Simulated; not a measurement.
# HfAu2: electronic structure by PAW on the default files

What does PAW on the default files give for the pressure and electronic structure of HfAu2?

Computed with an electronic-structure code (DFT r²SCAN, scalar-relativistic, unless a step's input says otherwise).

### Step 1. The system as given

The structure is tetragonal, space group I4/mmm (No. 139). Conventional cell: a = 3.546 Å, b = 3.546 Å, c = 8.713 Å, α = 90.00°, β = 90.00°, γ = 90.00°. Hf (site symmetry 4/mmm) is surrounded by 10 Au at 2.90 Å. Around Au (site symmetry 4mm) lie 5 Au at 2.89 to 2.92 Å and 5 Hf at 2.90 Å.

As a file:

```cif
data_structure
_symmetry_space_group_name_H-M 'I4/mmm'
_symmetry_Int_Tables_number 139
_cell_length_a 3.5457
_cell_length_b 3.5457
_cell_length_c 8.7126
_cell_angle_alpha 90.000
_cell_angle_beta 90.000
_cell_angle_gamma 90.000
_cell_volume 109.54
loop_
_atom_site_label
_atom_site_type_symbol
_atom_site_symmetry_multiplicity
_atom_site_Wyckoff_symbol
_atom_site_fract_x
_atom_site_fract_y
_atom_site_fract_z
_atom_site_occupancy
Hf1 Hf 2 a 0.00000 0.00000 0.00000 1
Au1 Au 4 e 0.50000 0.50000 0.16735 1
```

The file gives the conventional cell by its symmetry; the runs use the cell typed in the input.

Structure from a Materials Project entry, not relaxed further.

Atoms are numbered in the order of the input: Hf1, Au2, Au3.

### Step 2. PAW on the default files

Contents of input.yaml:

```yaml
crystal:
  lattice:
    - [-1.7728551521, 1.7728551521, 4.3562978591]
    - [1.7728551521, -1.7728551521, 4.3562978591]
    - [1.7728551521, 1.7728551521, -4.3562978591]
  atoms:
    - { symbol: Hf, position: [0.0, 0.0, 0.0] }
    - { symbol: Au, position: [0.66735012, 0.66735012, 0.0] }
    - { symbol: Au, position: [0.33264988, 0.33264988, 0.0] }
kpoints:
  mp_grid: { grid: [14, 14, 14] }
  band_path:
    path:
      - [0.0, 0.0, 0.0]
      - [0.0, 0.0, 0.5]
      - [0.25, 0.25, 0.25]
      - [0.0, 0.5, 0.0]
      - [0.0, 0.0, 0.0]
      - [0.5, 0.5, -0.5]
      - [0.2914048659, 0.7085951341, -0.2914048659]
      - [-0.2914048659, 0.2914048659, 0.2914048659]
      - [0.0, 0.0, 0.0]
    npoints: 8
scf:
  occupations: { method: fermi_dirac, width: 0.05 }
hamiltonian:
  xc: r2scan
  pseudopotentials: { kind: paw }
output:
  forces: true
  stress: true
  eigenvalues: true
  efg: { contact_densities: true }
  populations: true
  bader: true
  dos: { projected: true, de: 0.2, e_range: [-14, 8] }
```

The log of the run:

```text
basis.fft_grid_basis auto: the FFT boxes are laid along the combinations [[1, 0, 1], [0, 1, 1], [0, 0, 1]] of the cell's own vectors, 3.546, 3.546 and 5.026 Å long. The dense box has 27×27×40 points. Along the cell's own vectors, as sized, it would have 40×40×40, 2.19 times as many. Of the 16 symmetry operations that the crystal satisfies within crystal.symmetry.tolerance (time reversal apart; of a slab, those that keep its plane) the dense box along the cell's own vectors carries 16, and the one as laid loses 12 of those. basis.fft_grid_basis: typed keeps the cell's own vectors: state it where this run's energies or levels are differenced outside the engine with another run's, or held beside a run that keeps those vectors.
Hf, Au: output.efg is read without spin–orbit coupling, which moves field gradients at and beside such atoms by some per cent and up to a factor of two; PAW files take it under magnetization.noncollinear and magnetization.spin_orbit
Engine: dft
Pseudopotentials: kind: paw
Pseudopotential: Hf, paw, valence charge 26, recommended cutoff 500 eV (meta_gga)
Pseudopotential: Au, paw, valence charge 19, recommended cutoff 500 eV (meta_gga)
Functional definition: r2SCAN
  parameter k0 = 0.174
  parameter k1 = 0.065
  parameter a1 = 4.9479
  exchange = r2scan_x(k0 = k0, k1 = k1, a1 = a1)
  correlation = r2scan_c
Crystal: 3 atoms, lattice volume = 54.768 Å³
Basis set: ecut = 500 eV, 1371 PW (Γ), FFT grids on a1+a3, a2+a3, a3, exchange–correlation on 108×108×160 points (64 copies of the dense FFT grid, shifted against one another)
Bands: 39, of which v1, the nominal top of the filled ones, is band 32 counted from 1 (31 counted from 0)
Symmetry: 16 space group operations
Space group: I4/mmm (ITA 139), of the structure as read, at distance tolerance 3.8e-5 Å
k-points: 244 of 2744
Non-local potential: Hf, projectors of the file, l = 0: 3, l = 1: 2, l = 2: 2, l = 3: 3
Non-local potential: Au, projectors of the file, l = 0: 3, l = 1: 2, l = 2: 2, l = 3: 1
PAW form: soft (Blöchl's): semilocal exchange-correlation on the pseudo side does not see the compensation charge
PAW frozen core: Hf, regenerated for the run's functional (the file was generated under x = pbe(κ = 0.804, μ = 0.2195149727645171), c = pbe(β = 0.06672455060314922))
PAW frozen core: Au, regenerated for the run's functional (the file was generated under x = pbe(κ = 0.804, μ = 0.2195149727645171), c = pbe(β = 0.06672455060314922))
PAW one-centre angular grid: Hf, 974 points (default); XC on 160 Gauss nodes
PAW one-centre angular grid: Au, 590 points (default); XC on 160 Gauss nodes
Initial density: superposition of atomic densities (neutral atoms: chi_scale 0, normalization atom), corrected by the library's trained network
Initial wavefunctions: pseudopotential atomic-orbital guess
Functional: x = r2scan, c = r2scan; τ floored in thin density (d = 2e-4 eV/Å³)
SCF iter   1: F=—  HF=-42061.855005 eV  |F-HF|=—  |Δ(HF+E_count)|=         —  Δρ=1.31e-2  dr2=1.05e-1  dr2_τ=6.45e-2  ethr=1.77e-3  ⟨swp⟩=5.8  Hψ=31211  notcnv=0  defer=33
preconditioner: auto → Kerker (q_TF=auto, 2.800 Å⁻¹)  [metal: Δε(μ)=0.004 eV  Ē_g=15.374 eV  σ=0.050 eV  W_gap=0.02  n_scr=22 (ndim 8)  ℏωp=34.0 eV  f_vac=0.000  D(μ)=1.69/eV (n_scr^D=10)]
SCF iter   2: F=—  HF=-42061.861873 eV  |F-HF|=—  |Δ(HF+E_count)|=   6.87e-3  Δρ=5.58e-3  dr2=2.03e-2  dr2_τ=2.67e-3  ethr=1.63e-4  ⟨swp⟩=2.0  Hψ=18783  notcnv=0  defer=263
SCF iter   3: F=—  HF=-42061.862900 eV  |F-HF|=—  |Δ(HF+E_count)|=   1.03e-3  Δρ=3.00e-3  dr2=3.76e-3  dr2_τ=5.97e-4  ethr=3.18e-5  ⟨swp⟩=2.0  Hψ=15332  notcnv=0  defer=263
SCF iter   4: F=—  HF=-42061.864039 eV  |F-HF|=—  |Δ(HF+E_count)|=   1.14e-3  Δρ=1.45e-3  dr2=9.86e-4  dr2_τ=6.18e-5  ethr=5.88e-6  ⟨swp⟩=2.0  Hψ=16056  notcnv=0  defer=263
SCF iter   5: F=—  HF=-42061.864535 eV  |F-HF|=—  |Δ(HF+E_count)|=   4.96e-4  Δρ=3.90e-4  dr2=1.13e-4  dr2_τ=4.54e-6  ethr=1.54e-6  ⟨swp⟩=2.0  Hψ=17064  notcnv=0  defer=263
SCF iter   6: F=—  HF=-42061.864619 eV  |F-HF|=—  |Δ(HF+E_count)|=   8.37e-5  Δρ=1.30e-4  dr2=1.25e-5  dr2_τ=3.38e-7  ethr=1.77e-7  ⟨swp⟩=2.0  Hψ=12449  notcnv=0  defer=263
SCF iter   7: F=—  HF=-42061.864620 eV  |F-HF|=—  |Δ(HF+E_count)|=   1.43e-6  Δρ=4.58e-5  dr2=1.84e-6  dr2_τ=7.52e-8  ethr=1.95e-8  ⟨swp⟩=2.0  Hψ=12508  notcnv=0  defer=263
SCF iter   8: F=—  HF=-42061.864621 eV  |F-HF|=—  |Δ(HF+E_count)|=   4.17e-7  Δρ=1.22e-5  dr2=1.50e-7  dr2_τ=8.57e-9  ethr=2.87e-9  ⟨swp⟩=2.0  Hψ=16704  notcnv=0  defer=263
SCF iter   9: F=-42061.864621 eV  HF=-42061.864621 eV  |F-HF|=4.08e-9  |Δ(HF+E_count)|=   7.63e-9  Δρ=3.60e-6  dr2=6.18e-9  dr2_τ=6.83e-10  ethr=1.56e-10  ⟨swp⟩=8.6  Hψ=37581  notcnv=0
SCF 1 converged in 9 iterations: F = -42061.864621 eV  dr2 = 6.18e-9
NSCF: frozen V_eff on 65 k-points
SCF converged after 9 iterations
Free energy (F): -42061.864621 eV
Harris-Foulkes:  -42061.864621 eV  (|F-HF|=4.08e-9)
Internal energy: -42061.851807 eV  (E = F + TS)
E sigma→0 (E₀):  -42061.858214 eV
Entropy (-TS):   -0.012814 eV (-4.271 meV/atom)
Fermi energy:    21.952048 eV
--- Per-component energies (eV) ---
  E_band       = -411.929768
  E_kinetic    = 1631.474409
  E_local      = -8354.989430  (includes V_loc(G=0)·N_el)
  E_nonlocal   = -1104.540019
  E_hartree    = 3795.680960
  E_xc         = -721.721165
  E_vxc        = -911.046824  (∫ρ·V_xc dr)
  E_paw        = -26409.321858  (= ΣΔE_a)
  E_vpaw       = 678.629975  (= ΣTr[D̂ρ^β])
  E_aug_tail   = 0.001430  (compensation charges beyond the density's cutoff)
  E_vtau       = 57.185110  (kinetic-family band-sum trace: ∫τ·v_τ [+ j·A + Jᵃ·Aᵃ] dr)
  E_ewald      = -10898.405009
  E_core_change = -0.031126  (= ΣΔE_core)
  E_smearing   = -0.012814  (= −TS)
  E_closure    = 0.000000  (closes the sum)
  Σ components = -42061.864621   (vs F -42061.864621, Δ=0.00e0)
--- Forces (eV/Å), atoms counted from 1 ---
  atom   1  Hf    -0.00000000     0.00000000     0.00000000
  atom   2  Au     0.00000000    -0.00000000     0.00684964
  atom   3  Au     0.00000000    -0.00000000    -0.00684964
  max |Σ_I F_I| component: 5.20e-18 eV/Å
--- Stress (GPa, compression-positive) ---
        0.908105       0.000000       0.000000
        0.000000       0.908105      -0.000000
        0.000000       0.000000       0.703140
  P = ⅓ Tr σ = 0.8398 GPa (8.398 kbar)
--- Band table (eV; the first three rows and the last of 244) ---
  k-point 0: bands = ["-87.2207", "-87.2103", "-43.1088", "-38.1398", "-38.0419", "-38.0327", "-38.0327", "-37.9601", "-37.9601", "-11.0957", "-11.0251", "-11.0251", "8.4609", "8.4612", "8.4612", "8.4666", "8.4703", "8.4825", "8.4825", "11.3639", "14.8209", "15.3548", "15.4135", "15.6917", "15.9969", "16.2556", "16.2556", "16.3634", "16.3634", "17.6588", "19.5186", "22.0519", "22.3634", "22.3634", "23.3441", "24.9958", "28.6027", "31.3928", "31.7619"]
  k-point 1: bands = ["-87.2205", "-87.2105", "-43.1084", "-38.1396", "-38.0501", "-38.0336", "-38.0215", "-37.9639", "-37.9600", "-11.0941", "-11.0324", "-11.0316", "8.4612", "8.4615", "8.4621", "8.4670", "8.4702", "8.4813", "8.4820", "11.5355", "14.8646", "15.3585", "15.3750", "15.6333", "15.8581", "16.2216", "16.2581", "16.3313", "16.5534", "17.6073", "19.6512", "21.9805", "22.0864", "22.2803", "24.1653", "24.9158", "28.6839", "30.0494", "30.5931"]
  k-point 2: bands = ["-87.2198", "-87.2110", "-43.1072", "-38.1388", "-38.0581", "-38.0361", "-38.0053", "-37.9747", "-37.9598", "-11.0898", "-11.0524", "-11.0496", "8.4615", "8.4623", "8.4656", "8.4682", "8.4700", "8.4784", "8.4809", "12.0169", "14.9930", "15.1307", "15.3383", "15.6929", "15.6952", "16.1001", "16.2445", "16.2691", "16.8448", "17.5980", "19.9649", "21.6993", "22.0226", "22.2230", "24.5398", "25.5467", "28.2948", "28.8779", "29.3961"]
  k-point 243: bands = ["-87.2188", "-87.2122", "-43.1100", "-38.0954", "-38.0844", "-38.0379", "-38.0379", "-37.9549", "-37.9549", "-11.1078", "-11.0233", "-11.0233", "8.4600", "8.4600", "8.4642", "8.4675", "8.4690", "8.4818", "8.4818", "13.5711", "14.0876", "14.2418", "14.3232", "15.6307", "15.6307", "15.7341", "16.8531", "16.8802", "16.8802", "17.1961", "18.0138", "21.9064", "24.3430", "24.3430", "24.3584", "25.1436", "25.8981", "25.8981", "31.4704"]
--- Löwdin populations: 3 sites ---
  site symbol       q [e]
     0     Hf     26.0990
     1     Au     18.6527
     2     Au     18.6527
  spilling = 0.009307 (of n_electrons = 64.000000)
--- Bader charges: 3 sites ---
  site symbol  charge [e]  shift [e]
     0     Hf      1.8533     0.0004
     1     Au     -0.9266     0.0002
     2     Au     -0.9266     0.0002
  estimated error of the sums over rays = 7.2e-4 e
```

It took 96 s on 1 thread, shared host.

In short: pressure 0.84 GPa; no gap; largest force 0.007 eV/Å.

At the corners of the path (eV, zero at the Fermi level):

```
point  band 29  band 30  band 31  band 32  band 33  band 34  band 35
    Γ    -5.59    -4.29    -2.43     0.10     0.41     0.41     1.39
    X    -4.68    -4.09    -2.67    -1.87     0.73     0.81     1.34
    P    -4.68    -3.98    -2.42    -2.42    -0.21     2.60     2.60
    N    -4.38    -4.19    -3.52    -0.57    -0.42     1.15     1.58
    Γ    -5.59    -4.29    -2.43     0.10     0.41     0.41     1.39
    M    -5.07    -4.76    -3.94    -0.05     2.39     2.39     2.41
    S    -4.23    -4.05    -3.54    -3.16     0.63     1.22     1.30
   S0    -4.23    -4.05    -3.54    -3.16     0.63     1.22     1.30
    Γ    -5.59    -4.29    -2.43     0.10     0.41     0.41     1.39
```

States per cell, counted by energy window (eV from the Fermi level, on a grid of 0.20 eV):

```
from  to  total  Au 5d  Hf 5d  Au 6s
 -10  -9   0.25   0.01   0.00   0.16
  -9  -8   0.67   0.13   0.04   0.35
  -8  -7   4.08   2.93   0.39   0.55
  -7  -6   6.14   5.54   0.35   0.13
  -6  -5   5.22   4.65   0.26   0.11
  -5  -4   4.96   4.60   0.15   0.15
  -4  -3   1.68   0.82   0.35   0.41
  -3  -2   1.01   0.17   0.50   0.18
  -2  -1   1.06   0.10   0.55   0.08
  -1   0   0.74   0.07   0.44   0.06
   0   1   2.08   0.25   1.44   0.13
   1   2   2.82   0.31   2.02   0.08
   2   3   2.04   0.18   1.22   0.21
   3   4   1.63   0.09   0.86   0.23
   4   5   1.06   0.02   0.51   0.09
```

```
atom  Bader charge (e)  basin volume (Å³)
 Hf1             +1.85              13.04
 Au2             -0.93              20.86
```

### Step 3. Outcome

| quantity | value |
| --- | --- |
| pressure | PAW 0.84 GPa |
| gap (PAW) | none |
| largest force | PAW 0.007 eV/Å |
| Bader charges (PAW) | Hf1 +1.85, Au2 -0.93 e |

**Reading.** The pressure of 0.8 GPa pushes the cell to expand, with the atoms held in place. Bands cross the Fermi level: the crystal is a metal at this level. Within 0.3 eV of the Fermi level the largest projected share is Hf 5d (77 %). The projection holds only the atomic shells that the datasets carry (Hf 6s, Hf 5d, Au 6s, Au 5d in this range). Spin-orbit coupling is left out, though the cell holds Au.
